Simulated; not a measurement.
**SiGeS (quintet): one geometry, many settings**

What do other methods and options give for SiGeS (quintet) at this geometry, and how long do they take?

Program: an electronic-structure code, Gaussian basis. Level of theory: the settings change from run to run. These are calculated values, not measurements.

26 further runs of the same task are left out: 2 for a known fault of the program, 12 that didn't finish, 12 set aside as unsound or not needed.

## Step 1: The system

The geometry is a PBE0/def2-TZVP stationary point (not a proven minimum) of the parent state, kept for this charge and spin. No spin-orbit coupling is included. The filled d shell of Ge may be among the frozen orbitals whatever the setting's name suggests; the logs give the count.

3 atoms, charge 0, spin multiplicity 5.

Atoms are counted from 1 here; the program's logs count them from 0.

Bond lengths: Ge1–Si2 2.313 Å, Si2–S3 1.935 Å. Angles: Ge1–Si2–S3 180.0°.

Coordinates:

```xyz
3
GeSSi
Ge    0.0000    0.0000    2.1869
Si    0.0000    0.0000   -0.1260
S     0.0000    0.0000   -2.0610
```

## Step 2: NEVPT2(12,8)/6-31G

Input file in.yaml:

```yaml
crystal:
  periodic: [false, false, false]
  atoms:
    - {symbol: Ge, position_ang: [0.000000, 0.000000, 2.186933]}
    - {symbol: Si, position_ang: [0.000000, 0.000000, -0.125967]}
    - {symbol: S, position_ang: [0.000000, 0.000000, -2.060967]}
basis:
  gaussian: {orbitals: 6-31G}
magnetization: {spin_polarized: false, initial_magnetization: 4}
correlation: {method: sc_nevpt2, electrons: valence, active_space: {window: {electrons: 12, orbitals: 8}, states: [{multiplicity: 5, weights: [1, 1, 1, 0.5]}]}}
```

Run with:

```sh
dft run in.yaml --threads 1 --pin off --events-out ev --progress --plain --max-ram 2393MiB
```

Output, shortened:

```text
Functional definition: HF
  name "HF"
  cite "Fock, Z. Phys. 61, 126 (1930) doi:10.1007/BF01340294"
  parent pbe
[...]
925 factors; integrals over basis functions are off by at most 6.4e-8 eV
[...]
mean field -75137.59325627 eV, -2761.2556220779 hartree, gradient 2.4e-6 eV, S^2 6.000000; 18 other end points of the search recorded, 0 dependent functions left out
reference -75137.59325627 eV, -2761.2556220779 hartree; 33, 29 occupied and 22, 26 virtual orbitals, 925 factors
state -75137.55212150 eV, -2761.2541104030 hartree
state -75137.30189960 eV, -2761.2449149178 hartree
state -75136.86149511 eV, -2761.2287303515 hartree
state -75134.83002364 eV, -2761.1540751519 hartree
state -75137.55212150 eV, -2761.2541104030 hartree; corrected -75144.00876006 eV, -2761.4913874937 hartree
state -75137.30189960 eV, -2761.2449149178 hartree; corrected -75143.78304139 eV, -2761.4830924856 hartree
state -75136.86149511 eV, -2761.2287303515 hartree; corrected -75144.09956693 eV, -2761.4947245847 hartree
state -75134.83002364 eV, -2761.1540751519 hartree; corrected -75141.68095399 eV, -2761.4058421984 hartree
Total energy: -75143.63767011 eV, -2761.4777501895 hartree
```

Run time: 47 s. Hardware: 1 thread of Arm Neoverse N1, shared host.

From the report: 20 determinants; active occupations (of the averaged states) 2.00, 1.97, 1.69, 1.60, 1.55, 1.16, 1.02, 1.00.

## Step 3: MRCISD+Q(relaxed)(4,5)/STO-3G

Input file in.yaml:

```yaml
crystal:
  periodic: [false, false, false]
  atoms:
    - {symbol: Ge, position_ang: [0.000000, 0.000000, 2.186933]}
    - {symbol: Si, position_ang: [0.000000, 0.000000, -0.125967]}
    - {symbol: S, position_ang: [0.000000, 0.000000, -2.060967]}
basis:
  gaussian: {orbitals: STO-3G}
magnetization: {spin_polarized: false, initial_magnetization: 4}
correlation: {method: fic_mrcisd_q_relaxed, electrons: all, active_space: {window: {electrons: 4, orbitals: 5}}}
```

Launched as before.

Output, shortened:

```text
Functional definition: HF
  name "HF"
  cite "Fock, Z. Phys. 61, 126 (1930) doi:10.1007/BF01340294"
  parent pbe
[...]
361 factors; integrals over basis functions are off by at most 1.4e-5 eV
[...]
mean field -74295.63207022 eV, -2730.3141191926 hartree, gradient 5.4e-6 eV, S^2 6.000000; 20 other end points of the search recorded, 0 dependent functions left out
reference -74295.63207022 eV, -2730.3141191926 hartree; 33, 29 occupied and 3, 7 virtual orbitals, 361 factors
state -74295.63207022 eV, -2730.3141191926 hartree
contracted CI cycle   1: correlation 0.00000000 eV, 0.0000000000 hartree, residual 8.41e0 eV
contracted CI cycle   2: correlation -1.73030870 eV, -0.0635876719 hartree, residual 2.24e0 eV
contracted CI cycle   3: correlation -1.88169512 eV, -0.0691510202 hartree, residual 7.93e-1 eV
contracted CI cycle   4: correlation -1.90109371 eV, -0.0698639051 hartree, residual 3.39e-1 eV
contracted CI cycle   5: correlation -1.90559996 eV, -0.0700295067 hartree, residual 2.53e-1 eV
[...]
contracted CI cycle   6: correlation -2.45746265 eV, -0.0903100866 hartree, residual 9.69e-2 eV
contracted CI cycle   7: correlation -2.45771419 eV, -0.0903193305 hartree, residual 4.84e-2 eV
contracted CI cycle   8: correlation -2.45776613 eV, -0.0903212393 hartree, residual 2.27e-2 eV
contracted CI cycle   9: correlation -2.45777576 eV, -0.0903215931 hartree, residual 1.20e-2 eV
contracted CI cycle  10: correlation -2.45777912 eV, -0.0903217165 hartree, residual 4.97e-3 eV
contracted CI cycle  11: correlation -2.45777976 eV, -0.0903217402 hartree, residual 2.57e-3 eV
state -74295.36652486 eV, -2730.3043605806 hartree; corrected -74298.13610618 eV, -2730.4061408167 hartree
state -74295.36652486 eV, -2730.3043605806 hartree; corrected -74298.13610618 eV, -2730.4061408167 hartree
WARN: 1 active orbitals are nearly empty or full. The corrections depend on them more than the energy does, and are more stable in an active space without them
WARN: the results are in doubt because another end's mean lies 0.266 eV lower, and its corrected mean 0.385 eV higher
Total energy: -74298.13610618 eV, -2730.4061408167 hartree
In doubt: another end's mean lies 0.266 eV lower, and its corrected mean 0.385 eV higher
```

Run time: 23 s. Hardware: 1 thread of Arm Neoverse N1, shared host.

From the report: 4 determinants; active occupations 1.00, 1.00, 1.00, 1.00, 0.00. The program marks this result as in doubt; its last lines say why.

## Step 4: CCSD on ROHF/cc-pVDZ

Input file in.yaml:

```yaml
crystal:
  periodic: [false, false, false]
  atoms:
    - {symbol: Ge, position_ang: [0.000000, 0.000000, 2.186933]}
    - {symbol: Si, position_ang: [0.000000, 0.000000, -0.125967]}
    - {symbol: S, position_ang: [0.000000, 0.000000, -2.060967]}
basis:
  gaussian: {orbitals: cc-pVDZ, fitting: {mean_field: def2-universal-jkfit}}
magnetization: {spin_polarized: false, initial_magnetization: 4}
correlation: {method: ccsd, electrons: outside_noble_gas}
output: {forces: true}
```

Launched as before.

Output, shortened:

```text
Functional definition: HF
  name "HF"
  cite "Fock, Z. Phys. 61, 126 (1930) doi:10.1007/BF01340294"
  parent pbe
[...]
522 factors; integrals over basis functions are off by at most 1.8e-2 eV
[...]
mean field -75148.48673156 eV, -2761.6559499111 hartree, gradient 3.9e-7 eV, S^2 6.000000; 28 other end points of the search recorded, 0 dependent functions left out
[...]
determinant -75148.48673156 eV, -2761.6559499111 hartree, with singles and doubles -75155.98860410 eV, -2761.9316386419 hartree
determinant -75148.48424194 eV, -2761.6558584192 hartree, with singles and doubles -75155.99635003 eV, -2761.9319232995 hartree
determinant -75148.45233297 eV, -2761.6546857861 hartree, with singles and doubles -75155.86778995 eV, -2761.9271988040 hartree
determinant -75148.45102002 eV, -2761.6546375363 hartree, with singles and doubles -75155.87643103 eV, -2761.9275163576 hartree
[...]
determinant -75147.94243965 eV, -2761.6359475522 hartree, with singles and doubles -75155.77499230 eV, -2761.9237885531 hartree
24 core orbitals not correlated: weight in the atoms' cores, before any rotation towards them, 1.000 or more for the frozen orbitals, at most 0.000 for the correlated occupied ones
reference -75148.48424194 eV, -2761.6558584192 hartree; 9, 5 occupied and 30, 34 virtual orbitals, 522 factors
second order -6.57641390 eV of doubles, -0.09120681 eV of singles
cycle   1  -7.51794139 eV  change   -2.7e-6 eV  update   3.2e-6
[...]
cycle   3  -7.51794179 eV  change   -9.9e-8 eV  update   1.6e-6
[...]
Total energy: -75156.00218373 eV, -2761.9321376840 hartree
Atom 0 at     0.000000     0.000000     2.186933 Å, force     0.000000    -0.000000     1.220739 eV/Å
Atom 1 at     0.000000     0.000000    -0.125967 Å, force    -0.000000     0.000000     0.941801 eV/Å
Atom 2 at     0.000000     0.000000    -2.060967 Å, force    -0.000000    -0.000000    -2.162540 eV/Å
Dipole moment:    -0.000000    -0.000000     0.634613 e Å
```

Wall time 2.6 min (1 thread of Arm Neoverse N1, shared host).

From the report: correlation -7.5179 eV; T1 0.041; largest double amplitude 0.07.

## Step 5: CCSD(T) on ROHF/cc-pVDZ

Input file in.yaml:

```yaml
crystal:
  periodic: [false, false, false]
  atoms:
    - {symbol: Ge, position_ang: [0.000000, 0.000000, 2.186933]}
    - {symbol: Si, position_ang: [0.000000, 0.000000, -0.125967]}
    - {symbol: S, position_ang: [0.000000, 0.000000, -2.060967]}
basis:
  gaussian: {orbitals: cc-pVDZ}
magnetization: {spin_polarized: false, initial_magnetization: 4}
correlation: {method: ccsd_t, electrons: outside_noble_gas}
accuracy: high
```

Same command.

Output, shortened:

```text
Functional definition: HF
  name "HF"
  cite "Fock, Z. Phys. 61, 126 (1930) doi:10.1007/BF01340294"
  parent pbe
[...]
1219 factors; integrals over basis functions are off by at most 4.4e-9 eV
[...]
mean field -75148.48940183 eV, -2761.6560480417 hartree, gradient 4.6e-8 eV, S^2 6.000000; 28 other end points of the search recorded, 0 dependent functions left out
[...]
determinant -75148.48940183 eV, -2761.6560480417 hartree, with singles and doubles -75155.99076224 eV, -2761.9317179520 hartree
determinant -75148.48692264 eV, -2761.6559569329 hartree, with singles and doubles -75155.99850367 eV, -2761.9320024443 hartree
determinant -75148.45466505 eV, -2761.6547714884 hartree, with singles and doubles -75155.86966840 eV, -2761.9272678355 hartree
determinant -75148.45334920 eV, -2761.6547231320 hartree, with singles and doubles -75155.87832280 eV, -2761.9275858789 hartree
[...]
determinant -75148.17818725 eV, -2761.6446111166 hartree, with singles and doubles -75155.60434088 eV, -2761.9175172289 hartree
determinant -75148.00613252 eV, -2761.6382882220 hartree, with singles and doubles -75155.96740063 eV, -2761.9308594289 hartree
determinant -75147.94499172 eV, -2761.6360413393 hartree, with singles and doubles -75155.77691186 eV, -2761.9238590954 hartree
24 core orbitals not correlated: weight in the atoms' cores, before any rotation towards them, 1.000 or more for the frozen orbitals, at most 0.000 for the correlated occupied ones
reference -75148.48692264 eV, -2761.6559569329 hartree; 9, 5 occupied and 30, 34 virtual orbitals, 1219 factors
second order -6.57622001 eV of doubles, -0.09119708 eV of singles
cycle   1  -7.51740905 eV  change   -2.7e-6 eV  update   3.3e-6
[...]
cycle  14  -7.51740874 eV  change   3.0e-10 eV  update   1.4e-9
perturbative correction -0.37755386 eV, -0.0138748486 hartree
Total energy: -75156.38188524 eV, -2761.9460914571 hartree
```

Wall time 3.4 min (1 thread of Arm Neoverse N1, shared host).

From the report: correlation -7.8950 eV; T1 0.041; largest double amplitude 0.07.

## Step 6: All runs side by side

 † marks a result that the program doubts.

| level | correlated | functions | energy (eV) | time |
| --- | --- | --- | --- | --- |
| NEVPT2(12,8)/6-31G (mean of several states) | valence | 55 | -75143.6377 | 47 s |
| MRCISD+Q(relaxed)(4,5)/STO-3G † | all | 36 | -74298.1361 | 23 s |
| CCSD on ROHF/cc-pVDZ | outside noble gas | 63 | -75156.0022 | 2.6 min |
| CCSD(T) on ROHF/cc-pVDZ | outside noble gas | 63 | -75156.3819 | 3.4 min |

## Step 7: Summary of results

```
quantity                                  value
    runs                                      4
quickest  MRCISD+Q(relaxed)(4,5)/STO-3G †, 23 s
 slowest       CCSD(T) on ROHF/cc-pVDZ, 3.4 min
```

**Reading.** Total energies in different bases, with other cores or another treatment of relativity can't be set against each other. CCSD(T) on ROHF/cc-pVDZ took 9 times as long as MRCISD+Q(relaxed)(4,5)/STO-3G †; the jobs differ in more than the method.
